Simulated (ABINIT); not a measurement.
## Si in ABINIT: the effect of strain

The system is Si.

```
Si
1.0
     0.00000    2.72185    2.72185
     2.72185    0.00000    2.72185
     2.72185    2.72185    0.00000
Si
2
Direct
  0.50000 0.50000 0.50000
  0.75000 0.75000 0.75000
```


Alike in all runs:

```yaml
Program: ABINIT 10.8.3 (patched build)
Task: single point
Functional: PBE
Potentials_or_basis: JTH PAW PBE v2.0
Cutoff: 408 eV
k_mesh: 8 × 8 × 8
Occupations: fermi-dirac, width 0.05 eV
Spin: no spin polarisation
Fine-grid_cutoff: 816.342 eV
```

```csv
strain,gap on the mesh (eV),pressure (GPa)
biaxial 0 per cent,0.64,1.2
biaxial minus 4 per cent,0.26,10.3
biaxial minus 2 per cent,0.46,5.4
biaxial minus 1 per cent,0.55,3.2
biaxial 1 per cent,?,?
biaxial 2 per cent,0.49,-2.2
biaxial 4 per cent,0.36,-5.0
```

Problem. What does the run with strain biaxial 1 per cent give?

Solution. gap on the mesh 0.56 eV; pressure -0.6 GPa.

A k mesh can miss the band edges.

Time and hardware: 7 timed runs behind this (PBE single point; inputs of 2 atoms) took 5.7 to 13 s of wall time each (median 10 s), on one thread of Arm Neoverse V2. Launch command: `abinit run.abi > log 2>&1`. The hosts were shared with other jobs, which can slow a run.
